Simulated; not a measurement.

Aim: follow Ge(NMe2)H3 (C₂H₉GeN) for 15 steps with a Nosé-Hoover thermostat (1500 K) and see how far bonds stretch and how energy moves between motion and potential.

Program: an electronic-structure code, Gaussian basis. Level of theory: revPBE/6-31G*. These are calculated values, not measurements.

### 1 The geometry

The structure was relaxed beforehand with PBE-D4/def2-SVP.

13 atoms, charge 0, spin multiplicity 1.

Atoms are counted from 1 here; the program's logs count them from 0.

Bond lengths: Ge1–N2 1.858 Å, Ge1–H11 1.550 Å, Ge1–H12 1.550 Å, Ge1–H13 1.567 Å, N2–C3 1.450 Å, N2–C4 1.450 Å, C3–H5 1.115 Å, C3–H6 1.110 Å, C3–H7 1.122 Å, C4–H8 1.110 Å, C4–H9 1.122 Å, C4–H10 1.115 Å. Angles: N2–Ge1–H11 106.5°, N2–Ge1–H12 106.5°, N2–Ge1–H13 113.9°, H11–Ge1–H12 111.9°, H11–Ge1–H13 109.0°, H12–Ge1–H13 109.0°, Ge1–N2–C3 117.8°, Ge1–N2–C4 117.8°, C3–N2–C4 113.6°, N2–C3–H5 110.2°, N2–C3–H6 110.7°, N2–C3–H7 114.2°, H5–C3–H6 107.2°, H5–C3–H7 106.7°, H6–C3–H7 107.6°, N2–C4–H8 110.7°, N2–C4–H9 114.2°, N2–C4–H10 110.2° and more.

### 2 Dynamics

File in.yaml:

```yaml
crystal:
  periodic: [false, false, false]
  atoms:
    - {symbol: Ge, position_ang: [-0.023869, -0.047426, -1.703235]}
    - {symbol: N, position_ang: [0.158574, 0.290437, 0.114545]}
    - {symbol: C, position_ang: [1.093696, -0.526288, 0.862769]}
    - {symbol: C, position_ang: [-1.035304, 0.636916, 0.860165]}
    - {symbol: H, position_ang: [1.402811, -0.000741, 1.796121]}
    - {symbol: H, position_ang: [2.013570, -0.711939, 0.270676]}
    - {symbol: H, position_ang: [0.685036, -1.523625, 1.174740]}
    - {symbol: H, position_ang: [-1.687363, 1.310080, 0.266128]}
    - {symbol: H, position_ang: [-1.654390, -0.245451, 1.171891]}
    - {symbol: H, position_ang: [-0.761812, 1.181946, 1.793463]}
    - {symbol: H, position_ang: [1.410873, -0.101907, -2.287626]}
    - {symbol: H, position_ang: [-0.843197, 1.130242, -2.290408]}
    - {symbol: H, position_ang: [-0.758602, -1.392245, -2.029230]}
basis:
  gaussian: {orbitals: "6-31G*"}
hamiltonian: {xc: {name: revPBE}}
md: {timestep: 1 fs, n_steps: 15, ensemble: nvt_nose_hoover, temperature: 1500, initial_velocities: maxwell_boltzmann, seed: 934}
scf: {omitted_lower_state_checks: [starts]}
```

Command:

```
$ dft run in.yaml --threads 4 --pin off --events-out ev --progress --plain --max-ram 3916MiB
```

Log:

```text
Functional definition: revPBE
  name "revPBE"
  cite "Zhang & Yang, Phys. Rev. Lett. 80, 890 (1998) doi:10.1103/PhysRevLett.80.890"
  cite "Perdew, Burke & Ernzerhof, Phys. Rev. Lett. 77, 3865 (1996) doi:10.1103/PhysRevLett.77.3865"
  parameter kappa = 1.245
  parameter beta = 0.06672455060314922
  exchange = pbe_x(kappa = kappa, mu = beta*pi^2/3)
  correlation = pbe_c(beta = beta)
these checks for a lower state are left out or cut short: starts
1281 factors; their error is unknown
mean field evaluation 1: about -60206.6321 eV, gradient 6.2e1 eV
mean field evaluation 2: about -60168.2168 eV, gradient 1.4e2 eV
mean field evaluation 4: about -60215.1397 eV, gradient 9.9e0 eV
mean field evaluation 8: about -60215.3294 eV, gradient 3.6e-1 eV
mean field evaluation 16: about -60215.2663 eV, gradient 6.1e-4 eV
mean field -60215.26629185 eV, -2212.8702208521 hartree, gradient 3.2e-5 eV, S^2 0.000000; 0 other end points of the search recorded, 0 dependent functions left out
the calculation of the forces begins
reference -60215.26633631 eV, -2212.8702224860 hartree; 30, 30 occupied and 68, 68 virtual orbitals, 1281 factors
md step     0: t =     0.00 fs  T =  1500.0 K  F+E_penalty+E_count = -60215.26629185 eV  E_kin = 2.132790 eV  conserved = -60213.13350187 eV  (27 SCF iters)
these checks for a lower state are left out or cut short: starts, cluster_reference, orbital_swaps, neighbouring_geometries, increment
1281 factors; their error is unknown
mean field -60214.99015984 eV, -2212.8600731877 hartree, gradient 9.2e-6 eV, S^2 0.000000; 0 other end points of the search recorded, 0 dependent functions left out
the calculation of the forces begins
reference -60214.99020461 eV, -2212.8600748330 hartree; 30, 30 occupied and 68, 68 virtual orbitals, 1281 factors
md step     1: t =     1.00 fs  T =  1320.3 K  F+E_penalty+E_count = -60214.99015984 eV  E_kin = 1.877300 eV  conserved = -60213.11286573 eV  (29 SCF iters)
these checks for a lower state are left out or cut short: starts, cluster_reference, orbital_swaps, neighbouring_geometries, increment
1281 factors; their error is unknown
mean field evaluation 32: about -60214.4715 eV, gradient 9.9e-6 eV
mean field -60214.47153392 eV, -2212.8410140368 hartree, gradient 1.0e-5 eV, S^2 0.000000; 0 other end points of the search recorded, 0 dependent functions left out
the calculation of the forces begins
reference -60214.47157907 eV, -2212.8410156961 hartree; 30, 30 occupied and 68, 68 virtual orbitals, 1281 factors
md step     2: t =     2.00 fs  T =   974.1 K  F+E_penalty+E_count = -60214.47153392 eV  E_kin = 1.385092 eV  conserved = -60213.08649352 eV  (29 SCF iters)
these checks for a lower state are left out or cut short: starts, cluster_reference, orbital_swaps, neighbouring_geometries, increment
1281 factors; their error is unknown
mean field -60214.10347996 eV, -2212.8274883033 hartree, gradient 1.0e-5 eV, S^2 0.000000; 0 other end points of the search recorded, 0 dependent functions left out
the calculation of the forces begins
reference -60214.10352544 eV, -2212.8274899747 hartree; 30, 30 occupied and 68, 68 virtual orbitals, 1281 factors
md step     3: t =     3.00 fs  T =   722.4 K  F+E_penalty+E_count = -60214.10347996 eV  E_kin = 1.027204 eV  conserved = -60213.07644189 eV  (30 SCF iters)
these checks for a lower state are left out or cut short: starts, cluster_reference, orbital_swaps, neighbouring_geometries, increment
1281 factors; their error is unknown
mean field -60214.04447837 eV, -2212.8253200350 hartree, gradient 1.1e-5 eV, S^2 0.000000; 0 other end points of the search recorded, 0 dependent functions left out
the calculation of the forces begins
reference -60214.04452400 eV, -2212.8253217119 hartree; 30, 30 occupied and 68, 68 virtual orbitals, 1281 factors
md step     4: t =     4.00 fs  T =   675.2 K  F+E_penalty+E_count = -60214.04447837 eV  E_kin = 0.960030 eV  conserved = -60213.08481056 eV  (30 SCF iters)
these checks for a lower state are left out or cut short: starts, cluster_reference, orbital_swaps, neighbouring_geometries, increment
1281 factors; their error is unknown
mean field -60214.17666287 eV, -2212.8301777254 hartree, gradient 1.1e-5 eV, S^2 0.000000; 0 other end points of the search recorded, 0 dependent functions left out
the calculation of the forces begins
reference -60214.17670841 eV, -2212.8301793991 hartree; 30, 30 occupied and 68, 68 virtual orbitals, 1281 factors
md step     5: t =     5.00 fs  T =   760.3 K  F+E_penalty+E_count = -60214.17666287 eV  E_kin = 1.080976 eV  conserved = -60213.09636398 eV  (30 SCF iters)
these checks for a lower state are left out or cut short: starts, cluster_reference, orbital_swaps, neighbouring_geometries, increment
1281 factors; their error is unknown
mean field -60214.30939024 eV, -2212.8350553667 hartree, gradient 1.1e-5 eV, S^2 0.000000; 0 other end points of the search recorded, 0 dependent functions left out
the calculation of the forces begins
reference -60214.30943552 eV, -2212.8350570306 hartree; 30, 30 occupied and 68, 68 virtual orbitals, 1281 factors
md step     6: t =     6.00 fs  T =   845.5 K  F+E_penalty+E_count = -60214.30939024 eV  E_kin = 1.202141 eV  conserved = -60213.10839032 eV  (30 SCF iters)
these checks for a lower state are left out or cut short: starts, cluster_reference, orbital_swaps, neighbouring_geometries, increment
1281 factors; their error is unknown
mean field evaluation 64: about -60214.2613 eV, gradient 3.6e-1 eV
mean field -60214.26160578 eV, -2212.8332993200 hartree, gradient 1.1e-5 eV, S^2 0.000000; 0 other end points of the search recorded, 0 dependent functions left out
the calculation of the forces begins
reference -60214.26165076 eV, -2212.8333009731 hartree; 30, 30 occupied and 68, 68 virtual orbitals, 1281 factors
md step     7: t =     7.00 fs  T =   807.5 K  F+E_penalty+E_count = -60214.26160578 eV  E_kin = 1.148179 eV  conserved = -60213.11514840 eV  (30 SCF iters)
these checks for a lower state are left out or cut short: starts, cluster_reference, orbital_swaps, neighbouring_geometries, increment
1281 factors; their error is unknown
mean field -60213.97501505 eV, -2212.8227673050 hartree, gradient 1.1e-5 eV, S^2 0.000000; 0 other end points of the search recorded, 0 dependent functions left out
the calculation of the forces begins
reference -60213.97505978 eV, -2212.8227689489 hartree; 30, 30 occupied and 68, 68 virtual orbitals, 1281 factors
md step     8: t =     8.00 fs  T =   617.1 K  F+E_penalty+E_count = -60213.97501505 eV  E_kin = 0.877491 eV  conserved = -60213.09983989 eV  (30 SCF iters)
these checks for a lower state are left out or cut short: starts, cluster_reference, orbital_swaps, neighbouring_geometries, increment
1281 factors; their error is unknown
mean field -60213.72958337 eV, -2212.8137478570 hartree, gradient 1.1e-5 eV, S^2 0.000000; 0 other end points of the search recorded, 0 dependent functions left out
the calculation of the forces begins
reference -60213.72962793 eV, -2212.8137494948 hartree; 30, 30 occupied and 68, 68 virtual orbitals, 1281 factors
md step     9: t =     9.00 fs  T =   466.2 K  F+E_penalty+E_count = -60213.72958337 eV  E_kin = 0.662821 eV  conserved = -60213.06961986 eV  (31 SCF iters)
these checks for a lower state are left out or cut short: starts, cluster_reference, orbital_swaps, neighbouring_geometries, increment
1281 factors; their error is unknown
mean field -60213.94787134 eV, -2212.8217697919 hartree, gradient 1.1e-5 eV, S^2 0.000000; 0 other end points of the search recorded, 0 dependent functions left out
the calculation of the forces begins
reference -60213.94791585 eV, -2212.8217714277 hartree; 30, 30 occupied and 68, 68 virtual orbitals, 1281 factors
md step    10: t =    10.00 fs  T =   609.3 K  F+E_penalty+E_count = -60213.94787134 eV  E_kin = 0.866312 eV  conserved = -60213.08506299 eV  (30 SCF iters)
these checks for a lower state are left out or cut short: starts, cluster_reference, orbital_swaps, neighbouring_geometries, increment
1281 factors; their error is unknown
mean field evaluation 96: about -60214.4013 eV, gradient 1.1e-5 eV
mean field -60214.40131226 eV, -2212.8384334385 hartree, gradient 1.1e-5 eV, S^2 0.000000; 0 other end points of the search recorded, 0 dependent functions left out
the calculation of the forces begins
reference -60214.40135681 eV, -2212.8384350756 hartree; 30, 30 occupied and 68, 68 virtual orbitals, 1281 factors
md step    11: t =    11.00 fs  T =   898.6 K  F+E_penalty+E_count = -60214.40131226 eV  E_kin = 1.277629 eV  conserved = -60213.12821944 eV  (30 SCF iters)
these checks for a lower state are left out or cut short: starts, cluster_reference, orbital_swaps, neighbouring_geometries, increment
1281 factors; their error is unknown
mean field -60214.48337445 eV, -2212.8414491684 hartree, gradient 1.1e-5 eV, S^2 0.000000; 0 other end points of the search recorded, 0 dependent functions left out
the calculation of the forces begins
reference -60214.48341913 eV, -2212.8414508103 hartree; 30, 30 occupied and 68, 68 virtual orbitals, 1281 factors
md step    12: t =    12.00 fs  T =   960.9 K  F+E_penalty+E_count = -60214.48337445 eV  E_kin = 1.366227 eV  conserved = -60213.12306447 eV  (30 SCF iters)
these checks for a lower state are left out or cut short: starts, cluster_reference, orbital_swaps, neighbouring_geometries, increment
1281 factors; their error is unknown
mean field -60214.20267547 eV, -2212.8311336711 hartree, gradient 1.2e-5 eV, S^2 0.000000; 0 other end points of the search recorded, 0 dependent functions left out
the calculation of the forces begins
reference -60214.20272040 eV, -2212.8311353221 hartree; 30, 30 occupied and 68, 68 virtual orbitals, 1281 factors
md step    13: t =    13.00 fs  T =   784.9 K  F+E_penalty+E_count = -60214.20267547 eV  E_kin = 1.116052 eV  conserved = -60213.09392914 eV  (30 SCF iters)
these checks for a lower state are left out or cut short: starts, cluster_reference, orbital_swaps, neighbouring_geometries, increment
1281 factors; their error is unknown
mean field -60213.95168176 eV, -2212.8219098225 hartree, gradient 1.3e-5 eV, S^2 0.000000; 0 other end points of the search recorded, 0 dependent functions left out
the calculation of the forces begins
reference -60213.95172698 eV, -2212.8219114840 hartree; 30, 30 occupied and 68, 68 virtual orbitals, 1281 factors
md step    14: t =    14.00 fs  T =   617.8 K  F+E_penalty+E_count = -60213.95168176 eV  E_kin = 0.878459 eV  conserved = -60213.08173862 eV  (31 SCF iters)
these checks for a lower state are left out or cut short: starts, cluster_reference, orbital_swaps, neighbouring_geometries, increment
1281 factors; their error is unknown
mean field -60213.92398912 eV, -2212.8208921364 hartree, gradient 1.3e-5 eV, S^2 0.000000; 0 other end points of the search recorded, 0 dependent functions left out
the calculation of the forces begins
reference -60213.92403455 eV, -2212.8208938061 hartree; 30, 30 occupied and 68, 68 virtual orbitals, 1281 factors
these checks for a lower state are left out or cut short: starts
1281 factors; their error is unknown
mean field evaluation 128: about -60213.9240 eV, gradient 2.3e-4 eV
mean field -60213.92398912 eV, -2212.8208921364 hartree, gradient 1.3e-5 eV, S^2 0.000000; 0 other end points of the search recorded, 0 dependent functions left out
the calculation of the forces begins
reference -60213.92403455 eV, -2212.8208938061 hartree; 30, 30 occupied and 68, 68 virtual orbitals, 1281 factors
md step    15: t =    15.00 fs  T =   596.3 K  F+E_penalty+E_count = -60213.92398912 eV  E_kin = 0.847841 eV  conserved = -60213.08581526 eV  (32 SCF iters)
Total energy: -60213.92403455 eV, -2212.8208938061 hartree
Atom 0 at    -0.039661    -0.055679    -1.722229 Å, force     0.394131     0.535584     0.342421 eV/Å
Atom 1 at     0.247304     0.412751     0.086452 Å, force    -0.449233    -0.980454     1.572529 eV/Å
Atom 2 at     1.058438    -0.554360     0.913228 Å, force    -1.684861    -0.891489     1.402498 eV/Å
Atom 3 at    -1.012657     0.596844     0.889338 Å, force    -0.242132     0.572532     0.221798 eV/Å
Atom 4 at     1.139349    -0.117380     2.006732 Å, force    -0.856559    -0.926899    -1.425302 eV/Å
Atom 5 at     2.112374    -0.557250     0.716811 Å, force     0.946517    -0.340446    -1.229406 eV/Å
Atom 6 at     0.585171    -1.756242     0.930429 Å, force     1.272164     3.019360     0.219379 eV/Å
Atom 7 at    -1.914308     0.938121     0.158216 Å, force     1.763067    -0.475681     1.938413 eV/Å
Atom 8 at    -1.243368    -0.398371     1.439423 Å, force    -0.368467     1.205652    -0.780678 eV/Å
Atom 9 at    -0.728406     1.367273     1.757993 Å, force    -1.069639    -1.080503    -1.633276 eV/Å
Atom 10 at     1.495686    -0.063022    -1.992060 Å, force    -0.118239    -0.580351    -0.656799 eV/Å
Atom 11 at    -0.581971     1.271298    -2.395910 Å, force    -0.127612    -0.494708     0.112265 eV/Å
Atom 12 at    -1.002426    -1.331106    -1.945811 Å, force     0.540864     0.437402    -0.083842 eV/Å
Dipole moment:    -0.079307    -0.157062     0.018003 e Å
Checks for a lower state left out: starts
```

It took 33 s on 4 threads of Intel Xeon at 2.50GHz, shared host.

### 3 Frames and traces

Step by step, with energies from the first frame:

```
time (fs)  T (K)  potential (meV)  conserved (meV)  C3–H7 (Å)
      0.0   1500              0.0             0.00      1.122
      1.0   1320            276.1            20.64      1.203
      2.0    974            794.8            47.01      1.264
      3.0    722           1162.8            57.06      1.298
      4.0    675           1221.8            48.69      1.301
      5.0    760           1089.6            37.14      1.274
      6.0    845            956.9            25.11      1.219
      7.0    808           1004.7            18.35      1.143
      8.0    617           1291.3            33.66      1.062
      9.0    466           1536.7            63.88      1.002
     10.0    609           1318.4            48.44      0.992
     11.0    899            865.0             5.28      1.040
     12.0    961            782.9            10.44      1.118
     13.0    785           1063.6            39.57      1.197
     14.0    618           1314.6            51.76      1.258
     15.0    596           1342.3            47.69      1.292
```

Positions (Å) and forces (eV/Å) at 15.0 fs:

```xyz
13

Ge   -0.040   -0.056   -1.722    0.394    0.536    0.342
N     0.247    0.413    0.086   -0.449   -0.980    1.573
C     1.058   -0.554    0.913   -1.685   -0.891    1.402
C    -1.013    0.597    0.889   -0.242    0.573    0.222
H     1.139   -0.117    2.007   -0.857   -0.927   -1.425
H     2.112   -0.557    0.717    0.947   -0.340   -1.229
H     0.585   -1.756    0.930    1.272    3.019    0.219
H    -1.914    0.938    0.158    1.763   -0.476    1.938
H    -1.243   -0.398    1.439   -0.368    1.206   -0.781
H    -0.728    1.367    1.758   -1.070   -1.081   -1.633
H     1.496   -0.063   -1.992   -0.118   -0.580   -0.657
H    -0.582    1.271   -2.396   -0.128   -0.495    0.112
H    -1.002   -1.331   -1.946    0.541    0.437   -0.084
```

### 4 Outcome

| quantity | value |
| --- | --- |
| length | 15 steps of 1.0 fs |
| temperature, first and last frame | 1500, 596 K |
| temperature, second half | mean 694 K, from 466 to 961 K |
| swing of the potential | 1537 meV |
| largest change of the conserved energy | 63.88 meV |
| range of C3–H7 | 0.992 to 1.301 Å |

**Reading.** From 1500 K at the start the temperature swings between 466 and 1500 K: with 13 atoms it has no steady value yet; starting near a minimum, about half of the kinetic energy flows into the potential. The conserved energy moves by 63.88 meV, 4.2 % of the potential's swing. C3–H7 swings most, by 0.31 Å; no bond breaks. A run of 15 fs gives no averages.
